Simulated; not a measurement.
# TiAl: a line through an energy map

One line of a two-coordinate grid on TiAl (Pm-3m, No. 221; 2 atoms in the cell): volume per atom is varied, at c/a of the conventional cell = 1.518.

Method: DFT PBEsol, scalar-relativistic, plane waves, PAW.

24 further runs of the same task are left out: 24 set aside as unsound or not needed.

### Step 1. The system as given

Symmetry: Pm-3m, No. 221, cubic system. Conventional cell: a = 3.156 Å, b = 3.156 Å, c = 3.156 Å, α = 90.00°, β = 90.00°, γ = 90.00°. Ti (site symmetry m-3m) has 8 Al at 2.73 Å as nearest neighbours. Around Al (site symmetry m-3m) lie 8 Ti at 2.73 Å.

Coordinates:

```
CELL_PARAMETERS angstrom
3.15638 0.00000 0.00000
0.00000 3.15638 0.00000
0.00000 0.00000 3.15638
ATOMIC_POSITIONS crystal
Ti 0.00000 0.00000 0.00000
Al 0.50000 0.50000 0.50000
```

It goes back to an entry of the Materials Project, which need not be the stable form.

This cell was relaxed beforehand with the same method: volume 15.72 Å³/atom, gap on the mesh none (metal).

### Step 2. What is varied

The energy is mapped over volume and the cell's shape.

First coordinate, volume per atom: 7 values from 14.46 to 16.98 Å³. Second coordinate, c/a of the conventional cell: 9 values from 0.870 to 1.518.

Nothing else is relaxed (symmetry fixes all fractional coordinates). Energies count from the relaxed crystal. Points are written as (first, second).

### Step 3. Grid point (14.46 Å³, 1.518)

File input.yaml:

```yaml
crystal:
  lattice:
    - [2.6712887379, 0.0, 0.0]
    - [0.0, 2.6712887379, 0.0]
    - [0.0, 0.0, 4.0542149175]
  atoms:
    - { symbol: Ti, position: [0.0, 0.0, 0.0] }
    - { symbol: Al, position: [0.5, 0.5, 0.5] }
basis:
  ecutwfc: 520.0
kpoints:
  mp_grid: { grid: [16, 16, 16] }
hamiltonian:
  xc: pbesol
scf:
  occupations: { method: gaussian, width: 0.15 }
output:
  forces: true
  stress: true
  eigenvalues: true
```

The run is started by

```console
$ dft run input.yaml --threads 1 --pin off --max-ram 2048MiB --backend cpu --events-out ev --progress --plain --runs-dir out
```

The program printed:

```text
Warning: RAYON_NUM_THREADS=1 ignored (pool sized by the plan → 1); use --threads N
Engine: dft, aarch64-unknown-linux-gnu
Pseudopotentials: kind: paw
Pseudopotential: Ti, paw, valence charge 12, recommended cutoff 420 eV (normal), Ti.paw
Pseudopotential: Al, paw, valence charge 3, recommended cutoff 420 eV (normal), Al.paw
Functional definition: PBEsol
  exchange = pbesol_x
  correlation = pbesol_c
Crystal: 2 atoms, lattice volume = 28.930 Å³
Basis set: ecut = 520 eV, 763 PW (Γ), exchange–correlation on 40×40×64 points (8 copies of the dense FFT grid, shifted against one another)
Bands: 12, of which v1, the nominal top of the filled ones, is band 8 counted from 1 (7 counted from 0)
Symmetry: 16 space group operations
Space group: P4/mmm (ITA 123), of the structure as read, at distance tolerance 3.1e-5 Å
k-points: 405 of 4096
Non-local potential: Ti, projectors of the file, l = 0: 3, l = 1: 2, l = 2: 3, l = 3: 1
Non-local potential: Al, projectors of the file, l = 0: 2, l = 1: 2, l = 2: 1
PAW form: soft (Blöchl's): semilocal exchange-correlation on the pseudo side does not see the compensation charge
PAW frozen core: Ti, regenerated for the run's functional, and the local potential with it (the file was generated under x = pbe(κ = 0.804, μ = 0.2195149727645171), c = pbe(β = 0.06672455060314922))
PAW frozen core: Al, regenerated for the run's functional, and the local potential with it (the file was generated under x = pbe(κ = 0.804, μ = 0.2195149727645171), c = pbe(β = 0.06672455060314922))
PAW one-centre angular grid: Ti, 590 points (default); XC on 64 Gauss nodes
PAW one-centre angular grid: Al, 110 points (default); XC on 64 Gauss nodes
Initial density: superposition of atomic densities (neutral atoms: chi_scale 0, normalization atom), corrected by the library's trained network
Initial wavefunctions: pseudopotential atomic-orbital guess
Functional: x = pbesol(κ = 0.804, μ = 0.12345679012345678), c = pbesol(β = 0.046)
SCF iter   1: F=—  HF=-2999.171599 eV  |F-HF|=—  |Δ(HF+E_count)|=         —  Δρ=5.85e-3  dr2=9.37e-3  ethr=1.77e-3  ⟨swp⟩=4.9  Hψ=24214  notcnv=0
preconditioner: auto → none  [metal: Δε(μ)=0.007 eV  Ē_g=5.828 eV  σ=0.150 eV  W_gap=0.03  n_scr=6 (ndim 8)  ℏωp=18.3 eV  f_vac=0.000  D(μ)=1.70/eV (n_scr^D=16)  sad-step TF]
SCF iter   2: F=—  HF=-2999.169667 eV  |F-HF|=—  |Δ(HF+E_count)|=   1.93e-3  Δρ=3.17e-3  dr2=4.73e-3  ethr=6.25e-5  ⟨swp⟩=1.0  Hψ=8100  notcnv=0
SCF iter   3: F=—  HF=-2999.168625 eV  |F-HF|=—  |Δ(HF+E_count)|=   1.04e-3  Δρ=4.84e-4  dr2=7.80e-5  ethr=3.15e-5  ⟨swp⟩=2.3  Hψ=6051  notcnv=0
SCF iter   4: F=—  HF=-2999.168576 eV  |F-HF|=—  |Δ(HF+E_count)|=   4.90e-5  Δρ=1.20e-4  dr2=5.25e-6  ethr=5.20e-7  ⟨swp⟩=2.0  Hψ=6252  notcnv=0
SCF iter   5: F=—  HF=-2999.168576 eV  |F-HF|=—  |Δ(HF+E_count)|=   4.67e-7  Δρ=2.33e-5  dr2=1.57e-7  ethr=3.50e-8  ⟨swp⟩=1.3  Hψ=5058  notcnv=0
SCF iter   6: F=-2999.168576 eV  HF=-2999.168576 eV  |F-HF|=8.73e-11  |Δ(HF+E_count)|=   1.47e-8  Δρ=1.91e-6  dr2=5.19e-10  ethr=6.67e-10  ⟨swp⟩=4.6  Hψ=15989  notcnv=0
the search or the solves at the SCF's close seem to have found levels that the self-consistency loop had missed (the run counts 1). By its estimate they hold under 1e-12 electrons; where the run keeps them, the occupations were computed again with them
SCF 1 converged in 6 iterations: F = -2999.168576 eV  dr2 = 5.19e-10
SCF converged after 6 iterations
Free energy (F): -2999.168576 eV
Harris-Foulkes:  -2999.168576 eV  (|F-HF|=8.73e-11)
Internal energy: -2999.149212 eV  (E = F + TS)
E sigma→0 (E₀):  -2999.158894 eV
Entropy (-TS):   -0.019363 eV (-9.682 meV/atom)
Fermi energy:    12.455684 eV
--- Per-component energies (eV) ---
  E_band       = -140.270433
  E_kinetic    = 301.449435
  E_local      = -1038.930529  (includes V_loc(G=0)·N_el)
  E_nonlocal   = 21.231301
  E_hartree    = 452.817477
  E_xc         = -138.460991
  E_vxc        = -153.735360  (∫ρ·V_xc dr)
  E_paw        = -1478.598501  (= ΣΔE_a)
  E_vpaw       = -175.919778  (= ΣTr[D̂ρ^β])
  E_aug_tail   = 0.000059  (compensation charges beyond the density's cutoff)
  E_ewald      = -1118.815987
  E_core_change = 0.158523  (= ΣΔE_core)
  E_smearing   = -0.019363  (= −TS)
  E_closure    = 0.000000  (closes the sum)
  Σ components = -2999.168576   (vs F -2999.168576, Δ=0.00e0)
--- Forces (eV/Å), atoms counted from 1 ---
  atom   1  Ti    -0.00000000    -0.00000000     0.00000000
  atom   2  Al    -0.00000000    -0.00000000     0.00000000
  max |Σ_I F_I| component: 1.48e-31 eV/Å
--- Stress (GPa, compression-positive) ---
       13.957617       0.000000       0.000000
        0.000000      13.957617       0.000000
        0.000000       0.000000       8.896991
  P = ⅓ Tr σ = 12.2707 GPa (122.707 kbar)
--- Band table (eV; the first three rows and the last of 405) ---
  k-point 0: bands = ["-43.6443", "-20.1631", "-19.5693", "-19.5693", "2.8430", "10.2170", "11.4292", "11.6928", "15.0702", "15.0702", "16.4411", "18.9020"]
  k-point 1: bands = ["-43.6443", "-20.1640", "-19.5693", "-19.5693", "2.8800", "10.0379", "11.4346", "11.7972", "15.0576", "15.0576", "16.4415", "19.0022"]
  k-point 2: bands = ["-43.6442", "-20.1665", "-19.5692", "-19.5692", "2.9897", "9.6095", "11.4500", "12.0129", "15.0223", "15.0223", "16.4426", "19.2862"]
  k-point 404: bands = ["-43.4247", "-20.2429", "-20.2429", "-19.9762", "9.5319", "10.0811", "10.0811", "14.8549", "15.1338", "15.1460", "17.3249", "17.3249"]
```

It took 11 s on 1 thread of Arm Neoverse V2, shared host; peak memory 0.45 GiB.

Energy on the map's scale: −85 meV/atom.

### Step 4. A further run, with the input changed

File input.yaml:

```yaml
crystal:
  lattice:
    - [1.41358456, 0.0, 0.0]
    - [0.0, 1.41358456, 0.0]
    - [0.0, 0.0, 2.14539729]
  atoms:
    - { symbol: Ti, position: [0.0, 0.0, 0.0] }
    - { symbol: Al, position: [0.5, 0.5, 0.5] }
basis:
  ecutwfc: 520.0
kpoints:
  mp_grid: { grid: [16, 16, 16] }
hamiltonian:
  xc: pbesol
scf:
  occupations: { method: gaussian, width: 0.15 }
  max_iter: 60
output:
  forces: true
  eigenvalues: true
  stress: true
```

The run is started by

```console
$ dft run input.yaml --threads 1 --pin off --max-ram 2048MiB --backend cpu --events-out ev --progress --plain --runs-dir out
```

The program printed:

```text
Warning: RAYON_NUM_THREADS=1 ignored (pool sized by the plan → 1); use --threads N
[... 7 set-up lines as earlier in the session ...]
Crystal: 2 atoms, lattice volume = 4.287 Å³
Basis set: ecut = 520 eV, 123 PW (Γ), exchange–correlation on 24×24×32 points (8 copies of the dense FFT grid, shifted against one another)
Bands: 12, of which v1, the nominal top of the filled ones, is band 8 counted from 1 (7 counted from 0)
[... 1 set-up line as earlier in the session ...]
Space group: P4/mmm (ITA 123), of the structure as read, at distance tolerance 1.6e-5 Å
k-points: 405 of 4096
[... 10 set-up lines as earlier in the session ...]
SCF iter   1: F=—  HF=-2952.952402 eV  |F-HF|=—  |Δ(HF+E_count)|=         —  Δρ=2.36e0  dr2=1.82e2  ethr=1.77e-3  ⟨swp⟩=14.8  Hψ=60072  notcnv=0  defer=3
preconditioner: auto → LDOS  [metal: Δε(μ)=0.030 eV  Ē_g=48.532 eV  σ=0.150 eV  W_gap=0.11  n_scr=2 (ndim 8)  ℏωp=65.0 eV  f_vac=0.056  D(μ)=0.38/eV (n_scr^D=2)  β→1.0]
SCF iter   2: F=—  HF=-2871.868034 eV  |F-HF|=—  |Δ(HF+E_count)|=    8.11e1  Δρ=7.96e-1  dr2=1.70e1  ethr=1.77e-3  ⟨swp⟩=13.4  Hψ=38596  notcnv=0  defer=384
SCF iter   3: F=—  HF=-2866.771663 eV  |F-HF|=—  |Δ(HF+E_count)|=    5.10e0  Δρ=2.36e-1  dr2=1.94e0  ethr=1.77e-3  ⟨swp⟩=9.3  Hψ=26383  notcnv=0  defer=253
SCF iter   4: F=—  HF=-2865.994234 eV  |F-HF|=—  |Δ(HF+E_count)|=   7.77e-1  Δρ=4.73e-2  dr2=7.56e-2  ethr=1.77e-3  ⟨swp⟩=7.2  Hψ=18400  notcnv=0  defer=232
SCF iter   5: F=—  HF=-2865.964599 eV  |F-HF|=—  |Δ(HF+E_count)|=   2.96e-2  Δρ=7.54e-3  dr2=1.82e-3  ethr=5.04e-4  ⟨swp⟩=4.3  Hψ=13207  notcnv=0  defer=187
SCF iter   6: F=—  HF=-2865.964409 eV  |F-HF|=—  |Δ(HF+E_count)|=   1.90e-4  Δρ=4.54e-4  dr2=1.87e-6  ethr=1.21e-5  ⟨swp⟩=4.9  Hψ=11822  notcnv=0  defer=178
SCF iter   7: F=—  HF=-2865.964447 eV  |F-HF|=—  |Δ(HF+E_count)|=   3.76e-5  Δρ=5.73e-5  dr2=1.05e-7  ethr=6.67e-10  ⟨swp⟩=32.5  Hψ=87903  notcnv=0
SCF iter   8: F=-2865.964447 eV  HF=-2865.964447 eV  |F-HF|=5.07e-10  |Δ(HF+E_count)|=   5.40e-8  Δρ=4.90e-6  dr2=6.13e-10  ethr=6.67e-10  ⟨swp⟩=10.8  Hψ=29235  notcnv=0
Error: refused after 8 iterations: one_centre_occupation = 2.95e0 (threshold 2.00e0); read on the Al atom at site 1 (counted from 0), in its partial waves of l = 2. The loop had accepted its state. The figure is how many electrons the atom's PAW partial-wave expansion lays in one spin orbital inside its sphere. Of a state that the partial waves describe, at an atom whose sphere does not reach far into another's, it is at most what a level can hold: about one, and more with the corrected tetrahedra; the threshold leaves room over one. Most likely the run has filled a ghost state, a level that the dataset's projectors bind and the atom lacks (a dataset that is sound under one functional can have one under another), or spheres, of atoms or of an atom and its images, overlap so deeply that the expansion counts electrons twice. The SCF's residuals do not see that, and the energy, the forces and the levels can be wrong by many eV: no result is given. To try: another dataset for the element (`hamiltonian.pseudopotentials`: `source: dft` if the run read another table, another `kind`, or another file under `paw`); where atoms stand so close that spheres overlap deeply, one of a smaller sphere or a norm-conserving one, and a check of the cell and the positions; where they do not, in a run that starts from atoms and not from what this one saved, a damped mixing, which may end on a state that leaves the ghost empty: `scf.mixing.preconditioner: none` with `scf.mixing.beta` at its default or smaller; at another step of the mixing, smaller or larger, or under a restart policy an SCF can converge to a state of higher free energy: the input reference at `scf.mixing.restart` says how to compare two converged runs, both of this deck on this dataset (the refused run is not one); this check reads filled levels alone, so hold a damped run's empty levels and gap against another dataset's. If no spheres overlap deeply and the dataset is of this program's library, report it, with the deck
```

Run time: 6.3 s. Hardware: 1 thread of Arm Neoverse V2, shared host; peak memory 0.29 GiB.

### Step 5. Diagnosis

The SCF settled after 8 cycles, but the program rejected the state: the PAW expansion on Al puts 2.95 electrons into one spin orbital, where Pauli's rule allows one and the program refuses over 2. Such a state lies outside what the potentials can describe, so there is no result.

A unit slip has squeezed all distances to about half. The shortest distance in the input is 1.41 Å.

The cure: give the lengths in the unit that the input reads.

### Step 6. Point (14.88 Å³, 1.518)

Edit input.yaml of step 3 so:

```diff
@@ -2,5 +2,5 @@
   lattice:
-    - [2.6712887379, 0.0, 0.0]
-    - [0.0, 2.6712887379, 0.0]
-    - [0.0, 0.0, 4.0542149175]
+    - [2.696836232, 0.0, 0.0]
+    - [0.0, 2.696836232, 0.0]
+    - [0.0, 0.0, 4.0929883493]
   atoms:
```

The run is started by

```console
$ dft run input.yaml --threads 1 --pin off --max-ram 2048MiB --backend cpu --events-out ev --progress --plain --runs-dir out
```

The program printed:

```text
[... 31 lines left out ...]
SCF 1 converged in 6 iterations: F = -2999.220783 eV  dr2 = 7.54e-10
SCF converged after 6 iterations
Free energy (F): -2999.220783 eV
Harris-Foulkes:  -2999.220783 eV  (|F-HF|=9.09e-12)
Internal energy: -2999.200828 eV  (E = F + TS)
E sigma→0 (E₀):  -2999.210805 eV
Entropy (-TS):   -0.019955 eV (-9.978 meV/atom)
Fermi energy:    12.051252 eV
--- Per-component energies (eV) ---
  E_band       = -146.541233
  E_kinetic    = 300.108965
  E_local      = -1052.881963  (includes V_loc(G=0)·N_el)
  E_nonlocal   = 21.013056
  E_hartree    = 456.974137
  E_xc         = -137.973497
  E_vxc        = -153.101254  (∫ρ·V_xc dr)
  E_paw        = -1478.382819  (= ΣΔE_a)
  E_vpaw       = -175.627667  (= ΣTr[D̂ρ^β])
  E_aug_tail   = 0.000061  (compensation charges beyond the density's cutoff)
  E_ewald      = -1108.217292
  E_core_change = 0.158523  (= ΣΔE_core)
  E_smearing   = -0.019955  (= −TS)
  E_closure    = -0.000000  (closes the sum)
  Σ components = -2999.220783   (vs F -2999.220783, Δ=0.00e0)
--- Forces (eV/Å), atoms counted from 1 ---
  atom   1  Ti    -0.00000000     0.00000000     0.00000000
  atom   2  Al     0.00000000    -0.00000000    -0.00000000
  max |Σ_I F_I| component: 8.63e-31 eV/Å
--- Stress (GPa, compression-positive) ---
        9.451626       0.000000       0.000000
        0.000000       9.451626       0.000000
        0.000000       0.000000       4.467708
  P = ⅓ Tr σ = 7.7903 GPa (77.903 kbar)
--- Band table (eV; the first three rows and the last of 405) ---
  k-point 0: bands = ["-44.1101", "-20.6235", "-20.0627", "-20.0627", "2.5723", "9.8681", "11.0713", "11.2552", "14.5826", "14.5826", "15.9016", "18.2781"]
  k-point 1: bands = ["-44.1101", "-20.6242", "-20.0627", "-20.0627", "2.6082", "9.6807", "11.0764", "11.3686", "14.5704", "14.5704", "15.9020", "18.3802"]
  k-point 2: bands = ["-44.1100", "-20.6264", "-20.0626", "-20.0626", "2.7147", "9.2420", "11.0912", "11.5966", "14.5363", "14.5363", "15.9031", "18.6709"]
  k-point 404: bands = ["-43.9130", "-20.6821", "-20.6821", "-20.4538", "9.2332", "9.7456", "9.7456", "14.3672", "14.5555", "14.7405", "16.7836", "16.7836"]
```

It took 8.8 s on 1 thread of Arm Neoverse V2, shared host; peak memory 0.45 GiB.

Energy on the map's scale: −111 meV/atom.

### Step 7. The run at (15.30 Å³, 1.518)

Edit input.yaml of step 6 so:

```diff
@@ -2,5 +2,5 @@
   lattice:
-    - [2.696836232, 0.0, 0.0]
-    - [0.0, 2.696836232, 0.0]
-    - [0.0, 0.0, 4.0929883493]
+    - [2.7219679432, 0.0, 0.0]
+    - [0.0, 2.7219679432, 0.0]
+    - [0.0, 0.0, 4.1311307474]
   atoms:
```

The run is started by

```console
$ dft run input.yaml --threads 1 --pin off --max-ram 2048MiB --backend cpu --events-out ev --progress --plain --runs-dir out
```

The program printed:

```text
Warning: RAYON_NUM_THREADS=1 ignored (pool sized by the plan → 1); use --threads N
[... 7 set-up lines as earlier in the session ...]
Crystal: 2 atoms, lattice volume = 30.608 Å³
Basis set: ecut = 520 eV, 815 PW (Γ), exchange–correlation on 48×48×64 points (8 copies of the dense FFT grid, shifted against one another)
Bands: 12, of which v1, the nominal top of the filled ones, is band 8 counted from 1 (7 counted from 0)
[... 2 set-up lines as earlier in the session ...]
k-points: 405 of 4096
[... 10 set-up lines as earlier in the session ...]
SCF iter   1: F=—  HF=-2999.253195 eV  |F-HF|=—  |Δ(HF+E_count)|=         —  Δρ=5.23e-3  dr2=6.35e-3  ethr=1.77e-3  ⟨swp⟩=4.9  Hψ=24209  notcnv=0
preconditioner: auto → none  [metal: Δε(μ)=0.003 eV  Ē_g=5.570 eV  σ=0.150 eV  W_gap=0.01  n_scr=6 (ndim 8)  ℏωp=17.8 eV  f_vac=0.000  D(μ)=1.81/eV (n_scr^D=20)  sad-step TF]
SCF iter   2: F=—  HF=-2999.251684 eV  |F-HF|=—  |Δ(HF+E_count)|=   1.51e-3  Δρ=2.64e-3  dr2=2.74e-3  ethr=4.23e-5  ⟨swp⟩=1.0  Hψ=8125  notcnv=0
SCF iter   3: F=—  HF=-2999.251093 eV  |F-HF|=—  |Δ(HF+E_count)|=   5.92e-4  Δρ=3.98e-4  dr2=5.32e-5  ethr=1.83e-5  ⟨swp⟩=2.6  Hψ=6360  notcnv=0
SCF iter   4: F=—  HF=-2999.251073 eV  |F-HF|=—  |Δ(HF+E_count)|=   1.97e-5  Δρ=1.20e-4  dr2=5.34e-6  ethr=3.55e-7  ⟨swp⟩=2.0  Hψ=6318  notcnv=0
SCF iter   5: F=—  HF=-2999.251072 eV  |F-HF|=—  |Δ(HF+E_count)|=   5.91e-7  Δρ=2.51e-5  dr2=1.96e-7  ethr=3.56e-8  ⟨swp⟩=1.2  Hψ=5029  notcnv=0
SCF iter   6: F=-2999.251072 eV  HF=-2999.251072 eV  |F-HF|=2.22e-10  |Δ(HF+E_count)|=   3.46e-9  Δρ=2.47e-6  dr2=1.16e-9  ethr=6.67e-10  ⟨swp⟩=4.2  Hψ=14367  notcnv=0
the search or the solves at the SCF's close seem to have found levels that the self-consistency loop had missed (the run counts 2). By its estimate they hold under 1e-12 electrons; where the run keeps them, the occupations were computed again with them
SCF 1 converged in 6 iterations: F = -2999.251072 eV  dr2 = 1.16e-9
SCF converged after 6 iterations
Free energy (F): -2999.251072 eV
Harris-Foulkes:  -2999.251072 eV  (|F-HF|=2.22e-10)
Internal energy: -2999.230529 eV  (E = F + TS)
E sigma→0 (E₀):  -2999.240801 eV
Entropy (-TS):   -0.020543 eV (-10.271 meV/atom)
Fermi energy:    11.666479 eV
--- Per-component energies (eV) ---
  E_band       = -152.516299
  E_kinetic    = 298.846009
  E_local      = -1066.429969  (includes V_loc(G=0)·N_el)
  E_nonlocal   = 20.820649
  E_hartree    = 461.050431
  E_xc         = -137.504941
  E_vxc        = -152.491261  (∫ρ·V_xc dr)
  E_paw        = -1478.186077  (= ΣΔE_a)
  E_vpaw       = -175.361725  (= ΣTr[D̂ρ^β])
  E_aug_tail   = 0.000055  (compensation charges beyond the density's cutoff)
  E_ewald      = -1097.985211
  E_core_change = 0.158523  (= ΣΔE_core)
  E_smearing   = -0.020543  (= −TS)
  E_closure    = 0.000000  (closes the sum)
  Σ components = -2999.251072   (vs F -2999.251072, Δ=0.00e0)
--- Forces (eV/Å), atoms counted from 1 ---
  atom   1  Ti    -0.00000000     0.00000000     0.00000000
  atom   2  Al     0.00000000    -0.00000000     0.00000000
  max |Σ_I F_I| component: 7.40e-32 eV/Å
--- Stress (GPa, compression-positive) ---
        5.479159       0.000000       0.000000
        0.000000       5.479159       0.000000
        0.000000       0.000000       0.592281
  P = ⅓ Tr σ = 3.8502 GPa (38.502 kbar)
--- Band table (eV; the first three rows and the last of 405) ---
  k-point 0: bands = ["-44.5555", "-21.0638", "-20.5326", "-20.5326", "2.3172", "9.5360", "10.7294", "10.8423", "14.1178", "14.1178", "15.3883", "17.6828"]
  k-point 1: bands = ["-44.5554", "-21.0645", "-20.5326", "-20.5326", "2.3522", "9.3406", "10.7343", "10.9643", "14.1060", "14.1060", "15.3887", "17.7868"]
  k-point 2: bands = ["-44.5554", "-21.0663", "-20.5325", "-20.5325", "2.4556", "8.8931", "10.7485", "11.2031", "14.0730", "14.0730", "15.3897", "18.0832"]
  k-point 404: bands = ["-44.3782", "-21.1029", "-21.1029", "-20.9096", "8.9480", "9.4261", "9.4261", "13.9027", "14.0034", "14.3545", "16.2702", "16.2702"]
```

Wall time 12 s (1 thread of Arm Neoverse V2, shared host); peak memory 0.46 GiB.

That is −126 meV/atom from the zero.

(Part 1 of 2 ends here.)
